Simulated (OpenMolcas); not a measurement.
# Pt⁶⁺ among point charges: CASSCF and CASPT2 levels and susceptibility, part 2 of 2

Aim: the splitting of the states of Pt⁶⁺ in the field of 6 point charges, its lowest levels with spin-orbit coupling and its magnetic susceptibility.

OpenMolcas 26.06; ANO-RCC-VTZP, DKH2, active space 4 electrons in 5 orbitals (5d), orbitals: per spin and parity. Surroundings: 6 point charges of -1.7 e arranged as a trigonal prism (D3h), 1.87 Å from the ion, with a polar angle of 55.5° against the regular 49.1°. The steps go on from the part before.

### Step 7. CASPT2: IPEA 0.25, imaginary shift 0.1 (closed shells correlated: 4f 5s 5p)

a.inp reads:

```
>>> COPY JOB001 $Project.JobIph
&CASPT2
Multistate=5 1 2 3 4 5
NoMult
Frozen=23
IPEA=0.25
Imaginary=0.1
MaxIter=60
WThr=0.0 0.3 0.05
PrWF=0.5
NoMix
>>> COPY JOB002 $Project.JobIph
&CASPT2
Multistate=45 1 2 3 4 5 6 7 8 9 10 11 12 13 14 15 16 17 18 19 20 21 22
23 24 25 26 27 28 29 30 31 32 33 34 35 36 37 38 39 40 41 42 43 44 45
NoMult
Frozen=23
IPEA=0.25
Imaginary=0.1
MaxIter=60
WThr=0.0 0.3 0.05
PrWF=0.5
NoMix
>>> COPY JOB003 $Project.JobIph
&CASPT2
Multistate=50 1 2 3 4 5 6 7 8 9 10 11 12 13 14 15 16 17 18 19 20 21 22
23 24 25 26 27 28 29 30 31 32 33 34 35 36 37 38 39 40 41 42 43 44 45 46
47 48 49 50
NoMult
Frozen=23
IPEA=0.25
Imaginary=0.1
MaxIter=60
WThr=0.0 0.3 0.05
PrWF=0.5
NoMix
```

The program printed:

```text
Orbital specifications:
      -----------------------

      Symmetry species                           1
                                                 a
      Frozen orbitals                           23
      Inactive orbitals                         11
      Active orbitals                            5
      Secondary orbitals                        45
      Deleted orbitals                           0
      Number of basis functions                 84
Type of calculation                        SS-CASPT2
      Fock operator                              state-specific
      IPEA shift                                 0.25
      Real shift                                 0.00
      Imaginary shift                            0.10
      The input orbitals will be transformed to quasi-canonical
Reference energy:      -18404.8490137353
      E2 (Non-variational):      -0.4461351156
      Shift correction:          -0.0000726084
      E2 (Variational):          -0.4462077240
      Total energy:          -18405.2952214593
      Residual norm:              0.0000000345
      Reference weight:           0.95023
      Contributions to the CASPT2 correlation energy
      Active & Virtual Only:         -0.0321033192
      One Inactive Excited:          -0.1684277697
      Two Inactive Excited:          -0.2456040267
Reference energy:      -18404.8490137278
      E2 (Non-variational):      -0.4461352205
      Shift correction:          -0.0000726083
      E2 (Variational):          -0.4462078288
      Total energy:          -18405.2952215566
      Residual norm:              0.0000000345
      Reference weight:           0.95023
      Contributions to the CASPT2 correlation energy
      Active & Virtual Only:         -0.0321033280
      One Inactive Excited:          -0.1684279162
      Two Inactive Excited:          -0.2456039762
::    CASPT2 Root  1     Total energy: -18405.29522146
::    CASPT2 Root  2     Total energy: -18405.29522156
::    CASPT2 Root  3     Total energy: -18405.28715884
::    CASPT2 Root  4     Total energy: -18405.28793841
::    CASPT2 Root  5     Total energy: -18405.27216630
Orbital specifications:
      -----------------------

      Symmetry species                           1
                                                 a
      Frozen orbitals                           23
      Inactive orbitals                         11
      Active orbitals                            5
      Secondary orbitals                        45
      Deleted orbitals                           0
      Number of basis functions                 84
Type of calculation                        SS-CASPT2
      Fock operator                              state-specific
      IPEA shift                                 0.25
      Real shift                                 0.00
      Imaginary shift                            0.10
      The input orbitals will be transformed to quasi-canonical
Reference energy:      -18404.7686536081
      E2 (Non-variational):      -0.4510722481
      Shift correction:          -0.0000783102
      E2 (Variational):          -0.4511505583
      Total energy:          -18405.2198041664
      Residual norm:              0.0000003393
      Reference weight:           0.94909
      Contributions to the CASPT2 correlation energy
      Active & Virtual Only:         -0.0386534214
      One Inactive Excited:          -0.1659207472
      Two Inactive Excited:          -0.2464980795
Reference energy:      -18404.7573535086
      E2 (Non-variational):      -0.4542064523
      Shift correction:          -0.0000822228
      E2 (Variational):          -0.4542886751
      Total energy:          -18405.2116421837
      Residual norm:              0.0000006009
      Reference weight:           0.94801
      Contributions to the CASPT2 correlation energy
      Active & Virtual Only:         -0.0378510051
      One Inactive Excited:          -0.1715165536
      Two Inactive Excited:          -0.2448388937
::    CASPT2 Root  1     Total energy: -18405.21980417
::    CASPT2 Root  2     Total energy: -18405.21164218
::    CASPT2 Root  3     Total energy: -18405.21163989
::    CASPT2 Root  4     Total energy: -18405.20974322
::    CASPT2 Root  5     Total energy: -18405.20975075
::    CASPT2 Root  6     Total energy: -18405.20974843
::    CASPT2 Root  7     Total energy: -18405.20965407
::    CASPT2 Root  8     Total energy: -18405.20288335
::    CASPT2 Root  9     Total energy: -18405.20280756
::    CASPT2 Root 10     Total energy: -18405.20204039
::    CASPT2 Root 11     Total energy: -18405.20203725
::    CASPT2 Root 12     Total energy: -18405.19486034
::    CASPT2 Root 13     Total energy: -18405.19480437
::    CASPT2 Root 14     Total energy: -18405.19490975
::    CASPT2 Root 15     Total energy: -18405.19278007
::    CASPT2 Root 16     Total energy: -18405.19264471
::    CASPT2 Root 17     Total energy: -18405.19235246
::    CASPT2 Root 18     Total energy: -18405.19235511
::    CASPT2 Root 19     Total energy: -18405.18868298
::    CASPT2 Root 20     Total energy: -18405.18852447
::    CASPT2 Root 21     Total energy: -18405.18471739
::    CASPT2 Root 22     Total energy: -18405.18476722
::    CASPT2 Root 23     Total energy: -18405.18559879
::    CASPT2 Root 24     Total energy: -18405.17475022
::    CASPT2 Root 25     Total energy: -18405.17455238
::    CASPT2 Root 26     Total energy: -18405.17654137
::    CASPT2 Root 27     Total energy: -18405.17430681
::    CASPT2 Root 28     Total energy: -18405.17442918
::    CASPT2 Root 29     Total energy: -18405.17016774
::    CASPT2 Root 30     Total energy: -18405.17016667
Orbital specifications:
      -----------------------

      Symmetry species                           1
                                                 a
      Frozen orbitals                           23
      Inactive orbitals                         11
      Active orbitals                            5
      Secondary orbitals                        45
      Deleted orbitals                           0
      Number of basis functions                 84
Type of calculation                        SS-CASPT2
      Fock operator                              state-specific
      IPEA shift                                 0.25
      Real shift                                 0.00
      Imaginary shift                            0.10
      The input orbitals will be transformed to quasi-canonical
Reference energy:      -18404.7245394883
      E2 (Non-variational):      -0.4541325990
      Shift correction:          -0.0000768863
      E2 (Variational):          -0.4542094852
      Total energy:          -18405.1787489735
      Residual norm:              0.0000002472
      Reference weight:           0.94870
      Contributions to the CASPT2 correlation energy
      Active & Virtual Only:         -0.0386019140
      One Inactive Excited:          -0.1708043508
      Two Inactive Excited:          -0.2447263342
Reference energy:      -18404.7245394882
      E2 (Non-variational):      -0.4541755351
      Shift correction:          -0.0000769626
      E2 (Variational):          -0.4542524978
      Total energy:          -18405.1787919860
      Residual norm:              0.0000002473
      Reference weight:           0.94868
      Contributions to the CASPT2 correlation energy
      Active & Virtual Only:         -0.0387054463
      One Inactive Excited:          -0.1707452144
      Two Inactive Excited:          -0.2447248744
::    CASPT2 Root  1     Total energy: -18405.17874897
::    CASPT2 Root  2     Total energy: -18405.17879199
::    CASPT2 Root  3     Total energy: -18405.17235037
::    CASPT2 Root  4     Total energy: -18405.16894573
::    CASPT2 Root  5     Total energy: -18405.16889711
::    CASPT2 Root  6     Total energy: -18405.16626815
::    CASPT2 Root  7     Total energy: -18405.16626809
::    CASPT2 Root  8     Total energy: -18405.16545317
::    CASPT2 Root  9     Total energy: -18405.16545515
::    CASPT2 Root 10     Total energy: -18405.15839521
::    CASPT2 Root 11     Total energy: -18405.15832384
::    CASPT2 Root 12     Total energy: -18405.15079167
::    CASPT2 Root 13     Total energy: -18405.15081270
::    CASPT2 Root 14     Total energy: -18405.14745232
::    CASPT2 Root 15     Total energy: -18405.14745245
::    CASPT2 Root 16     Total energy: -18405.14538333
::    CASPT2 Root 17     Total energy: -18405.14243969
::    CASPT2 Root 18     Total energy: -18405.14215547
::    CASPT2 Root 19     Total energy: -18405.14495131
::    CASPT2 Root 20     Total energy: -18405.14506313
::    CASPT2 Root 21     Total energy: -18405.13821573
::    CASPT2 Root 22     Total energy: -18405.13801909
::    CASPT2 Root 23     Total energy: -18405.13824960
::    CASPT2 Root 24     Total energy: -18405.13824954
::    CASPT2 Root 25     Total energy: -18405.12573677
::    CASPT2 Root 26     Total energy: -18405.12637005
::    CASPT2 Root 27     Total energy: -18405.12631666
::    CASPT2 Root 28     Total energy: -18405.11172756
::    CASPT2 Root 29     Total energy: -18405.10760704
::    CASPT2 Root 30     Total energy: -18405.10763978
```

Time for this run: 76 s (1 thread, shared host).

SS-CASPT2: lowest energy less the reference's lowest, -0.4462 hartree; reference weights 0.939 to 0.950.

States without spin-orbit coupling:

| state | degeneracy | E (cm-1) | free-ion L (%) |
| --- | --- | --- | --- |
| 5E | 2 | 0 | D (100) |
| 5E | 2 | 1684 | D (100) |
| 5A1 | 1 | 5060 | D (100) |
| 3A2 | 1 | 16552 | H (62) |
| 3E | 2 | 18344 | H (87) |
| 3A2 | 1 | 18759 | H (47) |
| 3E | 2 | 18759 | H (100) |
| 3A1 | 1 | 18780 | H (47) |
| 3E | 2 | 20274 | H (87) |
| 3E | 2 | 20451 | P (59) |
| 3A2 | 1 | 22016 | H (37) |
| 3E | 2 | 22033 | H (91) |
| 3A1 | 1 | 22483 | G (86) |
| 3A2 | 1 | 22513 | G (85) |
| 3E | 2 | 22577 | F (57) |
| 3E | 2 | 23400 | G (68) |
| 3A2 | 1 | 24059 | P (57) |
| 3E | 2 | 24247 | F (69) |
| 1E | 2 | 25558 | I (67) |
| 3A1 | 1 | 26047 | G (95) |
| 3A2 | 1 | 26440 | F (56) |
| 3A1 | 1 | 26484 | F (56) |
| 3E | 2 | 26524 | G (91) |
| 1A1 | 1 | 26967 | G (70) |

With spin-orbit coupling:

| E (cm-1) | Degeneracy | Label | 2S+1 | g |
| --- | --- | --- | --- | --- |
| 0 | 1 | A1 | 5 |  |
| 7500 | 1 | A2 | 5 |  |
| 7690 | 2 | E | 5 | 0.00 0.00 2.96 |
| 12880 | 2 | E | 5 | 0.00 0.00 3.63 |
| 13640 | 2 | E | 5 | 0.00 0.00 5.41 |
| 14310 | 1 | A1 | 5 |  |
| 16920 | 1 | A2 | 5 |  |
| 17130 | 1 | A1 | 5 |  |
| 17130 | 1 | A2 | 5 |  |
| 17550 | 2 | E | 5 | 0.00 0.00 1.39 |
| 18440 | 2 | E | 5 | 0.00 0.00 4.50 |
| 19580 | 2 | E | 5 | 0.00 0.00 10.40 |
| 19710 | 1 | A1 | 5 |  |
| 19720 | 1 | A2 | 5 |  |
| 20160 | 1 | A1 | 3 |  |
| 20570 | 2 | E | 5 | 0.00 0.00 3.29 |
| 20590 | 2 | E | 5 | 0.00 0.00 6.67 |
| 26130 | 1 | A1 | 5 |  |
| 28700 | 2 | E | 3 | 0.00 0.00 8.19 |
| 28930 | 2 | E | 3 | 0.00 0.00 2.19 |
| 28990 | 2 | E | 3 | 0.00 0.00 3.66 |
| 29850 | 1 | A1 | 3 |  |
| 29860 | 1 | A2 | 3 |  |
| 30260 | 1 | A1 | 3 |  |

Powder χT (cm³ K/mol): 0.00 at 2 K, 0.00 at 5 K, 0.00 at 10 K, 0.00 at 20 K, 0.01 at 50 K, 0.01 at 100 K, 0.02 at 150 K, 0.02 at 200 K, 0.03 at 250 K, 0.03 at 300 K.

### Step 8. The methods side by side

A. CASSCF
B. SS-CASPT2, IPEA 0.25, imaginary shift 0.1 (closed shells correlated: 4f 5s 5p)

| method | ground state | first state of that spin (cm-1) | first gap with spin-orbit (cm-1) | χT at 300 K |
| --- | --- | --- | --- | --- |
| A | 5E | 5E 1767 | 6844.9 | 0.04 |
| B | 5E | 5E 1684 | 7496.8 | 0.03 |

### Step 9. Summary of results

This closing draws on all 2 parts.

| quantity | value |
| --- | --- |
| method | SS-CASPT2, IPEA 0.25, imaginary shift 0.1 (closed shells correlated: 4f 5s 5p) |
| spin-free ground state | 5E, 2-fold in its orbital part |
| first state of the same spin within the active space | 5E at 1680 cm⁻¹ |
| lowest level | 1-fold A1 |
| next level | 7496.8 cm⁻¹ |
| χT at 300 K | 0.03 cm³ K/mol |
| effective moment at 300 K | 0.49 μB |

Cost by method:

| method | time of its own steps | time with the reference |
| --- | --- | --- |
| A. CASSCF | 43 s | 43 s |
| B. SS-CASPT2, IPEA 0.25, imaginary shift 0.1, +4f 5s 5p | 76 s | 2 min |

Times are of one thread on a shared host.

What this shows: The spin-free ground state (5E) comes to 100 % from free-ion D terms and keeps the highest spin of the shell. χT at 300 K is 0.03, against 3.01 cm³ K/mol for the spin alone, so spin-orbit coupling lowers it. An active space of the d shell alone favours high spin; real ions in strong fields can be low spin. CASPT2 does not keep the components of a term degenerate, and the means are used. The field of point charges can differ much from that of real complexes. With metal d orbitals alone active, the gaps between spin states are rough; where two lie within a few thousand cm-1, their order is open. Point charges carry no covalency, so the field is a model and not that of real ligands.

Run times: of two timed runs behind this, the shorter took 43 s of wall time and the longer 76 s, on one thread (processor not recorded). Launch command: `OMP_NUM_THREADS=1 MOLCAS_MEM=1689 MOLCAS_PROJECT=a pymolcas a.inp > a.log`.
